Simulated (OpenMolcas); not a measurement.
# Ir⁵⁺ among point charges: CASSCF and CASPT2 levels and susceptibility

How does a field of 6 point charges split the states of Ir⁵⁺, and what χT follows?

The numbers are computed with OpenMolcas 26.06 (state-averaged CASSCF and CASPT2, spin-orbit coupling by RASSI with atomic mean-field integrals), except any that are marked as measured or tabulated.

## Step 1: The atom as given

```
Species                           : Ir⁵⁺ (iridium, Z = 77, 72 electrons)
Basis                             : ANO-RCC-VDZP [7s6p4d2f], 59 functions
Scalar Hamiltonian                : DKH2, point nucleus
Inactive shells                   : 1s 2s 2p 3s 3p 3d 4s 4p 4d 4f 5s 5p
Active space                      : 4 electrons in 5 orbitals (5d)
Some configurations of this space : 5d4
Orbitals                          : optimised for each spin and parity, averaged over all roots
```

The outer shells:

5d4
```
5d [↑ ][↑ ][↑ ][↑ ][  ]
```

The ion sits among 6 point charges of -1 e arranged as a trigonal prism (D3h), 1.69 Å from the ion, with a polar angle of 48.1° against the regular 49.1°.

Each step is its own input file, run in one work folder so that later steps find the files of earlier ones. Labels, J, g values, rates, χT and fits are worked out afterwards by a script from the matrices that RASSI stores.

## Step 2: Basis and integrals

Input file a.inp:

```
&GATEWAY
Coord
1

Ir 0.0 0.0 0.0
Basis=ANO-RCC-VDZP
Group=NoSym
NoMove
AngMom=0.0 0.0 0.0
AMFI
XField
6 Angstrom 0
1.258241 0.000000 1.128242 -1.000000
-0.629121 1.089669 1.128242 -1.000000
-0.629121 -1.089669 1.128242 -1.000000
1.258241 0.000000 -1.128242 -1.000000
-0.629121 1.089669 -1.128242 -1.000000
-0.629121 -1.089669 -1.128242 -1.000000
&SEWARD
```

The log of the run:

```text
Basis set label: IR.ANO-RCC...7S6P4D2F.

      Electronic valence basis set:
      ------------------
      Associated Effective Charge  77.000000 au
      Associated Actual Charge     77.000000 au
      Nuclear Model: Point charge

      Shell  nPrim  nBasis  Cartesian Spherical Contaminant
         s      24       7        X
         p      21       6        X
         d      15       4                 X
         f      11       2                 X
                  Relativistic Douglas-Kroll-Hess integrals:
                    - DKH order of Hamiltonian: 2
                    - DKH order of Properties : 0
                  Atomic mean-field integrals
```

## Step 3: CASSCF: quintets, 5 roots

Input file a.inp:

```
&RASSCF
FileOrb=start.orb
Symmetry=1
Spin=5
nActEl=4 0 0
Inactive=34
Ras2=5
CIRoot=5 5 1
SDav=5
CIMx=300
Iter=120 100
PrWF=0.3
OrbListing=Nothing
MaxOrb=0
>>> COPY $Project.JobIph JOB001
```

start.orb holds the contracted functions of the basis, ordered by shell, or the orbitals of the step before.

The log of the run, shortened:

```text
[...]
      Number of active orbitals                  5
[...]
      Spin quantum number                      2.0
[...]
      Active orbitals                            5
[...]
      Number of CSFs                             5
      Number of root(s) required                 5
[...]
      Convergence after  7 iterations
[...]
      Natural orbitals and occupation numbers for root  1
      sym 1:   1.000000   1.000000   1.000000   0.000000   1.000000
      Natural orbitals and occupation numbers for root  2
      sym 1:   1.000000  -0.000000   1.000000   1.000000   1.000000
      Natural orbitals and occupation numbers for root  3
      sym 1:   1.000000   1.000000  -0.000000   1.000000   1.000000
::    RASSCF root number  1 Total energy: -17814.59386293
::    RASSCF root number  2 Total energy: -17814.59386287
::    RASSCF root number  3 Total energy: -17814.57199900
::    RASSCF root number  4 Total energy: -17814.54910241
::    RASSCF root number  5 Total energy: -17814.54910241
```

## Step 4: Reference wave functions, triplets, 45 roots

Input file a.inp:

```
&RASSCF
FileOrb=start.orb
Symmetry=1
Spin=3
nActEl=4 0 0
Inactive=34
Ras2=5
CIRoot=45 45 1
SDav=45
CIMx=300
Iter=120 100
PrWF=0.3
OrbListing=Nothing
MaxOrb=0
>>> COPY $Project.JobIph JOB002
```

The log of the run, shortened:

```text
[...]
      Number of active orbitals                  5
[...]
      Spin quantum number                      1.0
[...]
      Active orbitals                            5
[...]
      Number of CSFs                            45
      Number of root(s) required                45
[...]
      Convergence after  7 iterations
[...]
      Natural orbitals and occupation numbers for root  1
      sym 1:   0.980451   1.901761   0.068668   0.068669   0.980451
      Natural orbitals and occupation numbers for root  2
      sym 1:   0.920333   1.796394   0.142681   0.141748   0.998844
      Natural orbitals and occupation numbers for root  3
      sym 1:   1.796394   0.998844   0.141748   0.142681   0.920333
::    RASSCF root number  1 Total energy: -17814.51773262
::    RASSCF root number  2 Total energy: -17814.51482006
::    RASSCF root number  3 Total energy: -17814.51482006
[...]
::    RASSCF root number 27 Total energy: -17814.44496524
::    RASSCF root number 28 Total energy: -17814.44496524
::    RASSCF root number 29 Total energy: -17814.44100873
::    RASSCF root number 30 Total energy: -17814.44100871
```

## Step 5: Reference wave functions, singlets, 50 roots

Input file a.inp:

```
&RASSCF
FileOrb=start.orb
Symmetry=1
Spin=1
nActEl=4 0 0
Inactive=34
Ras2=5
CIRoot=50 50 1
SDav=50
CIMx=300
Iter=120 100
PrWF=0.3
OrbListing=Nothing
MaxOrb=0
>>> COPY $Project.JobIph JOB003
```

The log of the run, shortened:

```text
[...]
      Number of active orbitals                  5
[...]
      Spin quantum number                      0.0
[...]
      Active orbitals                            5
[...]
      Number of CSFs                            50
      Number of root(s) required                50
[...]
      Convergence after  7 iterations
[...]
      Natural orbitals and occupation numbers for root  1
      sym 1:   1.899436   0.999941   0.050234   0.999943   0.050447
      Natural orbitals and occupation numbers for root  2
      sym 1:   1.899436   0.999953   0.050447   0.999930   0.050234
      Natural orbitals and occupation numbers for root  3
      sym 1:   1.632664   1.099184   0.084485   1.099181   0.084485
::    RASSCF root number  1 Total energy: -17814.47917613
::    RASSCF root number  2 Total energy: -17814.47917613
::    RASSCF root number  3 Total energy: -17814.47308609
[...]
::    RASSCF root number 27 Total energy: -17814.40673121
::    RASSCF root number 28 Total energy: -17814.37551738
::    RASSCF root number 29 Total energy: -17814.37550927
::    RASSCF root number 30 Total energy: -17814.37274015
```

## Step 6: State interaction with spin-orbit coupling

Input file a.inp:

```
&RASSI
NrOfJobIphs=3 5 45 50
1 2 3 4 5
1 2 3 4 5 6 7 8 9 10 11 12 13 14 15 16 17 18 19 20 21 22 23 24 25 26 27
28 29 30 31 32 33 34 35 36 37 38 39 40 41 42 43 44 45
1 2 3 4 5 6 7 8 9 10 11 12 13 14 15 16 17 18 19 20 21 22 23 24 25 26 27
28 29 30 31 32 33 34 35 36 37 38 39 40 41 42 43 44 45 46 47 48 49 50
IphNames
JOB001
JOB002
JOB003
EJob
SpinOrbit
DIPRint=1.0
SOCoupling=1000.0
Subsets=2
Property=9
'ANGMOM' 1 'ANGMOM' 2 'ANGMOM' 3 'MLTPL  1' 1 'MLTPL  1' 2 'MLTPL  1' 3
'AMFI' 1 'AMFI' 2 'AMFI' 3
SOProperty=3
'ANGMOM' 1 'ANGMOM' 2 'ANGMOM' 3
```

The log of the run:

```text
SPIN-FREE ENERGIES:
  (Shifted by EMIN (a.u.) =     -17814.5938629348)

 SF State       Relative EMIN(au)   Rel lowest level(eV)    D:o, cm**(-1)      L_eff

     1             0.0000000000        0.0000000000              0.0000         2.0
     2             0.0000000621        0.0000016895              0.0136         2.0
     3             0.0218639345        0.5949479664           4798.5790         2.0
     4             0.0447605214        1.2179958362           9823.7989         2.0
     5             0.0447605273        1.2179959968           9823.8002         2.0
     6             0.0761303176        2.0716114781          16708.6734         4.0
     7             0.0790428702        2.1508660723          17347.9048         4.1
     8             0.0790428757        2.1508662197          17347.9060         4.1
     9             0.0890808867        2.4240144144          19550.9948         5.0
    10             0.0890808867        2.4240144144          19550.9948         5.0
    11             0.0947270145        2.5776533790          20790.1766         4.4
    12             0.0947930773        2.5794510396          20804.6757         4.4
    13             0.0950380166        2.5861161788          20858.4337         4.6
    14             0.0950380640        2.5861174676          20858.4441         4.6
    15             0.0997464181        2.7142383085          21891.8083         2.5
    16             0.0997464356        2.7142387871          21891.8122         2.5
    17             0.1092582223        2.9730676888          23979.4081         3.0
    18             0.1092582540        2.9730685512          23979.4150         3.0
    19             0.1109350085        3.0186953649          24347.4201         3.3
    20             0.1111341217        3.0241135094          24391.1204         3.3
    51             0.1146868087        3.1207870484          25170.8451         5.4
    52             0.1146868087        3.1207870484          25170.8451         5.4
    21             0.1152380205        3.1357862865          25291.8221         4.9
    22             0.1152380205        3.1357862865          25291.8221         4.9
    53             0.1207768466        3.2865054236          26507.4539         3.7
    23             0.1256587837        3.4193496985          27578.9152         2.0
    24             0.1261744820        3.4333825643          27692.0979         3.9
    25             0.1261744820        3.4333825643          27692.0979         3.9
    54             0.1316046216        3.5811441914          28883.8758         6.0
    55             0.1316046216        3.5811441914          28883.8758         6.0
    26             0.1344169106        3.6576704726          29501.1019         3.7
    56             0.1381676980        3.7597345975          30324.3046         5.7
    57             0.1382865781        3.7629694893          30350.3958         5.7
    27             0.1386415620        3.7726290940          30428.3057         3.8
    58             0.1421979875        3.8694043608          31208.8509         4.6
    59             0.1421979911        3.8694044590          31208.8517         4.6
    60             0.1423689849        3.8740574383          31246.3805         3.9
    61             0.1423689961        3.8740577414          31246.3829         3.9
    28             0.1428609649        3.8874448960          31354.3576         4.0
    29             0.1428609694        3.8874450169          31354.3586         4.0
Eigenvalues of complex Hamiltonian:
   -----------------------------------
  (Shifted by EMIN (a.u.) =     -17814.5938629348)

 SO State       Relative EMIN(au)   Rel lowest level(eV)    D:o, cm**(-1)     J-value

     1            -0.0624243993        0.0000000000              0.0000         0.7
     2            -0.0428050857        0.5338687210           4305.9416         1.0
     3            -0.0428050645        0.5338692972           4305.9463         1.0
     4            -0.0307147970        0.8628622365           6959.4533         1.8
     5            -0.0223470221        1.0905609912           8795.9676         2.2
     6            -0.0223469951        1.0905617248           8795.9735         2.2
     7            -0.0201262732        1.1509906472           9283.3656         1.5
     8            -0.0201262728        1.1509906566           9283.3657         1.5
     9            -0.0103691542        1.4164953800          11424.8057         2.0
    10            -0.0103653440        1.4165990616          11425.6420         2.0
    11             0.0019693926        1.7522443427          14132.8037         2.2
    12             0.0058080648        1.8566999360          14975.2949         2.9
    13             0.0058080651        1.8566999443          14975.2950         2.9
    14             0.0086539502        1.9341404225          15599.8946         2.6
    15             0.0103546622        1.9804191535          15973.1577         3.4
    16             0.0103546705        1.9804193788          15973.1595         3.4
    17             0.0132341556        2.0587741595          16605.1334         3.8
    18             0.0217438838        2.2903356606          18472.8029         3.0
    19             0.0217438918        2.2903358777          18472.8047         3.0
    20             0.0253853215        2.3894242288          19272.0061         1.7
    21             0.0253853215        2.3894242290          19272.0061         1.7
    22             0.0292679816        2.4950767918          20124.1515         2.8
    23             0.0292679859        2.4950769088          20124.1524         2.8
    24             0.0332169344        2.6025332735          20990.8465         2.4
    25             0.0332748922        2.6041103841          21003.5667         2.4
    26             0.0383394804        2.7419248507          22115.1154         2.8
    27             0.0438470957        2.8917946970          23323.8972         2.7
    28             0.0438542559        2.8919895371          23325.4687         2.7
    29             0.0450101556        2.9234431685          23579.1593         2.8
    30             0.0450101597        2.9234432820          23579.1602         2.8
    31             0.0553743565        3.2054674442          25853.8385         1.7
    32             0.0553743565        3.2054674433          25853.8385         1.7
    33             0.0570209478        3.2502734754          26215.2235         3.8
    34             0.0570209716        3.2502741230          26215.2287         3.8
    35             0.0620553664        3.3872669857          27320.1507         2.4
    36             0.0649509995        3.4660611742          27955.6687         3.4
    37             0.0649510008        3.4660612102          27955.6690         3.4
    38             0.0725034522        3.6715738834          29613.2405         3.9
    39             0.0725034527        3.6715738963          29613.2406         3.9
    40             0.0750789091        3.7416556341          30178.4879         3.0
    41             0.0750789134        3.7416557534          30178.4889         3.0
Weights of the five most important spin-orbit-free states for each spin-orbit state.

 SO State  Total energy (au)           Spin-free states, spin, and weights
 -------------------------------------------------------------------------------------------------------
    1        -0.062424       1 2.0  0.2211    2 2.0  0.2211    3 2.0  0.1240   23 1.0  0.0533   15 1.0  0.0511
    2        -0.042805       1 2.0  0.4636    2 2.0  0.1827    3 2.0  0.1789    6 1.0  0.0335   23 1.0  0.0300
    3        -0.042805       2 2.0  0.4636    1 2.0  0.1827    3 2.0  0.1789    6 1.0  0.0335   23 1.0  0.0300
    4        -0.030715       1 2.0  0.3191    2 2.0  0.3191    4 2.0  0.1029    5 2.0  0.1029   15 1.0  0.0477
    5        -0.022347       1 2.0  0.6166    2 2.0  0.2276   15 1.0  0.0388    4 2.0  0.0304    5 2.0  0.0304
    6        -0.022347       2 2.0  0.6166    1 2.0  0.2276   16 1.0  0.0388    5 2.0  0.0304    4 2.0  0.0304
    7        -0.020126       2 2.0  0.3380    1 2.0  0.3380    3 2.0  0.1742    4 2.0  0.0507    8 1.0  0.0194
    8        -0.020126       2 2.0  0.3380    1 2.0  0.3380    3 2.0  0.1742    5 2.0  0.0507    7 1.0  0.0194
    9        -0.010369       2 2.0  0.3634    1 2.0  0.3634    7 1.0  0.0679    8 1.0  0.0679   25 1.0  0.0286
   10        -0.010365       2 2.0  0.3634    1 2.0  0.3634    7 1.0  0.0679    8 1.0  0.0679   24 1.0  0.0287
   11         0.001969       3 2.0  0.3320    4 2.0  0.2157    5 2.0  0.2157    6 1.0  0.0295   16 1.0  0.0273
   12         0.005808       3 2.0  0.5494   15 1.0  0.0692   16 1.0  0.0692    2 2.0  0.0653    1 2.0  0.0653
```

Time for these steps: 44 s (1 thread, shared host).

Spin-free states, with their symmetry labels:

| state | degeneracy | E (cm-1) | free-ion L (%) |
| --- | --- | --- | --- |
| 5E | 2 | 0 | D (100) |
| 5A1 | 1 | 4799 | D (100) |
| 5E | 2 | 9824 | D (100) |
| 3A2 | 1 | 16709 | H (55) |
| 3E | 2 | 17348 | G (41) |
| 3E | 2 | 19551 | H (100) |
| 3A1 | 1 | 20790 | H (52) |
| 3A2 | 1 | 20805 | H (52) |
| 3E | 2 | 20858 | H (78) |
| 3E | 2 | 21892 | F (44) |
| 3E | 2 | 23979 | G (48) |
| 3A2 | 1 | 24347 | F (69) |
| 3A1 | 1 | 24391 | F (69) |
| 1E | 2 | 25171 | I (69) |
| 3E | 2 | 25292 | H (86) |
| 1A1 | 1 | 26507 | G (81) |
| 3A2 | 1 | 27579 | P (62) |
| 3E | 2 | 27692 | F (51) |
| 1E | 2 | 28884 | I (100) |
| 3A2 | 1 | 29501 | H (44) |
| 1A2 | 1 | 30324 | I (82) |
| 1A1 | 1 | 30350 | I (82) |
| 3A1 | 1 | 30428 | G (90) |
| 1E | 2 | 31209 | I (47) |

With spin-orbit coupling:

| E (cm-1) | Degeneracy | Label | 2S+1 | g |
| --- | --- | --- | --- | --- |
| 0.0 | 1 | A1 | 5 |  |
| 4306 | 2 | E | 5 | 0.00 0.00 3.93 |
| 6959 | 1 | A2 | 5 |  |
| 8796 | 2 | E | 5 | 0.00 0.00 3.76 |
| 9283 | 2 | E | 5 | 0.00 0.00 6.13 |
| 11425 | 1 | A1 | 5 |  |
| 11426 | 1 | A2 | 5 |  |
| 14133 | 1 | A1 | 5 |  |
| 14975 | 2 | E | 5 | 0.00 0.00 6.95 |
| 15600 | 1 | A2 | 5 |  |
| 15973 | 2 | E | 5 | 0.00 0.00 3.55 |
| 16605 | 1 | A1 | 5 |  |
| 18473 | 2 | E | 5 | 0.00 0.00 0.49 |
| 19272 | 2 | E | 3 | 0.00 0.00 9.49 |
| 20124 | 2 | E | 5 | 0.00 0.00 3.90 |
| 20991 | 1 | A1 | 5 |  |
| 21004 | 1 | A2 | 5 |  |
| 22115 | 1 | A1 | 3 |  |
| 23324 | 1 | A2 | 3 |  |
| 23325 | 1 | A1 | 3 |  |
| 23579 | 2 | E | 3 | 0.00 0.00 4.71 |
| 25854 | 2 | E | 3 | 0.00 0.00 8.77 |
| 26215 | 2 | E | 3 | 0.00 0.00 2.40 |
| 27320 | 1 | A1 | 3 |  |

The table of states holds 24 of 66 computed; the rest, higher up, is left out. Labels of spin-orbit levels are those of the rotation subgroup (D3 for D3h). Principal g values are given for doublets only; a zero marks a field direction without first-order Zeeman splitting.

Powder χT (cm³ K/mol): 0.00 at 2 K, 0.00 at 5 K, 0.00 at 10 K, 0.00 at 20 K, 0.01 at 50 K, 0.02 at 100 K, 0.03 at 150 K, 0.04 at 200 K, 0.06 at 250 K, 0.07 at 300 K.

Orbitals of the lowest block (energies include the constant potential of the surroundings):

| shell | space | energy (hartree) | mean occupation | ⟨r²⟩ (bohr²) |
| --- | --- | --- | --- | --- |
| 1s | inactive | -2806.7368 | 2.000 | 0.000388 |
| 2s | inactive | -497.1921 | 2.000 | 0.00633 |
| 2p | inactive | -434.0599 | 6.000 | 0.00529 |
| 3s | inactive | -119.0955 | 2.000 | 0.0413 |
| 3p | inactive | -100.1907 | 6.000 | 0.0421 |
| 3d | inactive | -78.3709 | 10.000 | 0.0352 |
| 4s | inactive | -27.0706 | 2.000 | 0.203 |
| 4p | inactive | -20.7244 | 6.000 | 0.229 |
| 4d | inactive | -12.5741 | 10.000 | 0.264 |
| 4f | inactive | -3.5126 | 14.000 | 0.339 |
| 5s | inactive | -4.6608 | 2.000 | 1.09 |
| 5p | inactive | -2.8511 | 6.000 | 1.38 |
| 5d | RAS2 |  | 4.000 | 2.34 |

[end of part 1 of 2]

Of two timed runs behind this, the shorter needed 33 s of wall time and the longer 44 s, on one thread (processor not recorded).
